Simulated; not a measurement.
# Sr3ZnIrO6 (R-3c): the volume at zero pressure

Where does the pressure of Sr3ZnIrO6 (R-3c) vanish?

Computed with an electronic-structure code (DFT PBE+U (U_eff = 2 eV on Ir 5d), scalar-relativistic, plane waves, PAW, unless a step's input says otherwise).

## (1) The starting structure

Symmetry: R-3c, No. 167, trigonal system. The conventional cell has a = 9.686 Å, b = 9.686 Å, c = 11.420 Å, α = 90.00°, β = 90.00°, γ = 120.00°. Around Sr (site symmetry 2) lie 8 O at 2.49 to 2.74 Å. Around Zn (site symmetry 32) lie 6 O at 2.23 Å. Ir (site symmetry -3) has 6 O at 2.04 Å as nearest neighbours. O (site symmetry 1) is surrounded by 1 Ir at 2.04 Å and 1 Zn at 2.23 Å and 4 Sr at 2.49 to 2.74 Å.

As a file:

```xyz
22
Lattice="4.8430 2.7961 3.8066 -4.8430 2.7961 3.8066 0.0000 -5.5922 3.8066" Properties=species:S:1:pos:R:3 pbc="T T T"
Sr   -1.3338    2.7961    6.6615
Sr   -1.7546   -2.5532    6.6615
Sr    3.0884   -0.2429    6.6615
Sr    1.3338   -2.7961    4.7582
Sr    1.7546    2.5532    4.7582
Sr   -3.0884    0.2429    4.7582
Zn    0.0000    0.0000    8.5648
Zn    0.0000    0.0000    2.8549
Ir    0.0000    0.0000    5.7099
Ir    0.0000    0.0000    0.0000
O    -3.2685    2.9525    5.0948
O    -0.9227   -4.3069    5.0948
O     4.1912    1.3544    5.0948
O     1.5745   -0.1564    4.4217
O    -0.6518    1.4417    4.4217
O    -0.9227   -1.2853    4.4217
O     3.2685   -2.9525    6.3250
O     0.9227    4.3069    6.3250
O    -4.1912   -1.3544    6.3250
O    -1.5745    0.1564    6.9981
O     0.9227    1.2853    6.9981
O     0.6518   -1.4417    6.9981
```

Starting moments: Ir 1.00 μB.

## (2) First run, at the start cell

input.yaml reads:

```yaml
crystal:
  lattice:
    - [4.8429822607, 2.7960971119, 3.8065914238]
    - [-4.8429822607, 2.7960971119, 3.8065914238]
    - [0.0, -5.5921942238, 3.8065914238]
  atoms:
    - { symbol: Sr, position: [0.612295, 0.887705, 0.25] }
    - { symbol: Sr, position: [0.25, 0.612295, 0.887705] }
    - { symbol: Sr, position: [0.887705, 0.25, 0.612295] }
    - { symbol: Sr, position: [0.387705, 0.112295, 0.75] }
    - { symbol: Sr, position: [0.75, 0.387705, 0.112295] }
    - { symbol: Sr, position: [0.112295, 0.75, 0.387705] }
    - { symbol: Zn, position: [0.75, 0.75, 0.75] }
    - { symbol: Zn, position: [0.25, 0.25, 0.25] }
    - { symbol: Ir, position: [0.5, 0.5, 0.5], spin: 1.0 }
    - { symbol: Ir, position: [0.0, 0.0, 0.0], spin: 1.0 }
    - { symbol: O, position: [0.284677, 0.959573, 0.094155] }
    - { symbol: O, position: [0.094155, 0.284677, 0.959573] }
    - { symbol: O, position: [0.959573, 0.094155, 0.284677] }
    - { symbol: O, position: [0.540427, 0.215323, 0.405845] }
    - { symbol: O, position: [0.405845, 0.540427, 0.215323] }
    - { symbol: O, position: [0.215323, 0.405845, 0.540427] }
    - { symbol: O, position: [0.715323, 0.040427, 0.905845] }
    - { symbol: O, position: [0.905845, 0.715323, 0.040427] }
    - { symbol: O, position: [0.040427, 0.905845, 0.715323] }
    - { symbol: O, position: [0.459573, 0.784677, 0.594155] }
    - { symbol: O, position: [0.784677, 0.594155, 0.459573] }
    - { symbol: O, position: [0.594155, 0.459573, 0.784677] }
basis:
  ecutwfc: 420
  ecutrho_ratio: 4
kpoints:
  mp_grid: { grid: [2, 2, 2] }
hamiltonian:
  xc: pbe
  hubbard: { sites: [{ species: Ir, l: d, u_eff: 2.0 }] }
scf:
  occupations: { method: gaussian, width: 0.05 }
output:
  forces: true
  stress: true
  eigenvalues: true
  populations: true
  hubbard: { sites: [{ species: Ir, l: d }] }
magnetization:
  spin_polarized: true
```

Run with:

```
$ dft run input.yaml --threads 8 --pin off --max-ram 22528MiB --backend cpu --events-out ev --progress --plain --runs-dir out
```

The program printed, shortened:

```text
Warning: RAYON_NUM_THREADS=8 ignored (pool sized by the plan → 8); use --threads N
Sr: projections on atomic orbitals take those of the free atom [Ar 3d10] 4s2 4p6 5s2, of charge +0.00 (hamiltonian.pseudopotentials.projection_atoms); the dataset's partial waves leave at most 2.8e-6 of an orbital's norm unspanned inside its sphere
Zn: projections on atomic orbitals take those of the free atom [Ar] 3d10 4s2, of charge +0.00 (hamiltonian.pseudopotentials.projection_atoms); the dataset's partial waves leave at most 6.8e-7 of an orbital's norm unspanned inside its sphere
[...]
  Ir8 d_5D: site group C3i (-3)
  Ir8 d_5D up     Tr n = 3.8755  λ = 0.461 0.462 0.979 0.985 0.988  [2× yz 0.37 (Eg 0.99) Eg(1.00) | 3× z2 0.33 (T2g 1.00) Eg(0.67)]
  Ir8 d_5D dn     Tr n = 3.2810  λ = 0.444 0.447 0.466 0.949 0.974  [2× xz 0.40 (Eg 0.98) Eg(1.00) | x2-y2 0.58 (T2g 0.97) Eg(1.00) | xy 0.53 (T2g 0.99) Eg(0.94) | z2 0.94 (T2g 1.00) Ag(0.94)]
  Ir9 d_5D: site group C3i (-3)
  Ir9 d_5D up     Tr n = 3.8755  λ = 0.461 0.462 0.979 0.985 0.988  [2× xz 0.37 (Eg 0.99) Eg(1.00) | 3× z2 0.33 (T2g 1.00) Eg(0.67)]
  Ir9 d_5D dn     Tr n = 3.2810  λ = 0.444 0.447 0.466 0.949 0.974  [2× yz 0.41 (Eg 0.98) Eg(1.00) | xy 0.81 (T2g 0.97) Eg(1.00) | x2-y2 0.72 (T2g 0.99) Eg(0.94) | z2 0.94 (T2g 1.00) Ag(0.94)]
  Tr n, λ and their labels are of the run-group-symmetrised matrices; stabiliser: 4 of 24 elements of G0×{1,Θ} (closed), max defect 4.0e-15 at τ = 1.6e-3
```

Run time: 89 s. Hardware: 8 threads of Arm Neoverse V2, shared host; peak memory 2.5 GiB.

Read off: volume 14.058 Å³/atom, pressure -0.71 GPa, gap on the mesh 0.17 eV, moments in the atoms' spheres Ir 0.44; O 0.07, 0.06 μB.

## (3) The same volume, run 2

input.yaml: that of step 2 with these lines changed.

```diff
@@ -32,3 +32,3 @@
 kpoints:
-  mp_grid: { grid: [2, 2, 2] }
+  mp_grid: { grid: [4, 4, 4] }
 hamiltonian:
@@ -38,2 +38,3 @@
   occupations: { method: gaussian, width: 0.05 }
+  lower_state_search: "off"
 output:
@@ -46 +47,7 @@
   spin_polarized: true
+checkpoint:
+  read: start.run
+  write: ck
+  compress: false
+  write_wavefunctions: false
+  write_every: 100000
```

start.run holds the state that an earlier run reached from these same starting moments.

Run with:

```
$ dft run input.yaml --threads 8 --pin off --max-ram 22528MiB --backend cpu --events-out ev --progress --plain --runs-dir out
```

The program printed, shortened:

```text
checkpoint.read: the saved state is not known to keep all of this run's symmetry; the run is made under 4 of its 12 symmetry operations, on 24 k-points of its mesh in the place of 13
Warning: RAYON_NUM_THREADS=8 ignored (pool sized by the plan → 8); use --threads N
[...]
  Ir9 d_5D: site group C3i (-3)
  Ir9 d_5D up     Tr n = 3.8755  λ = 0.462 0.462 0.979 0.985 0.988  [2× xz 0.37 (Eg 0.99) Eg(1.00) | z2 0.99 (T2g 1.00) Ag(0.99) | 2× x2-y2 0.37 (T2g 0.99) Eg(0.99)]
  Ir9 d_5D dn     Tr n = 3.2801  λ = 0.444 0.447 0.463 0.950 0.975  [yz 0.69 (Eg 0.96) Eg(1.00) | xz 0.62 (Eg 0.98) Eg(1.00) | xy 0.83 (T2g 0.96) Eg(1.00) | x2-y2 0.74 (T2g 0.99) Eg(0.96) | z2 0.96 (T2g 1.00) Ag(0.96)]
  Tr n, λ and their labels are of the run-group-symmetrised matrices; stabiliser: 4 of 24 elements of G0×{1,Θ} (closed), max defect 4.0e-15 at τ = 6.4e-4
```

Run time: 28 s. Hardware: 8 threads of Arm Neoverse V2, shared host; peak memory 2.7 GiB.

In short: volume 14.058 Å³/atom, pressure -0.71 GPa, gap on the mesh 0.10 eV, moments in the atoms' spheres Ir 0.44; O 0.07, 0.06 μB.

(Part 1 of 3 ends here.)
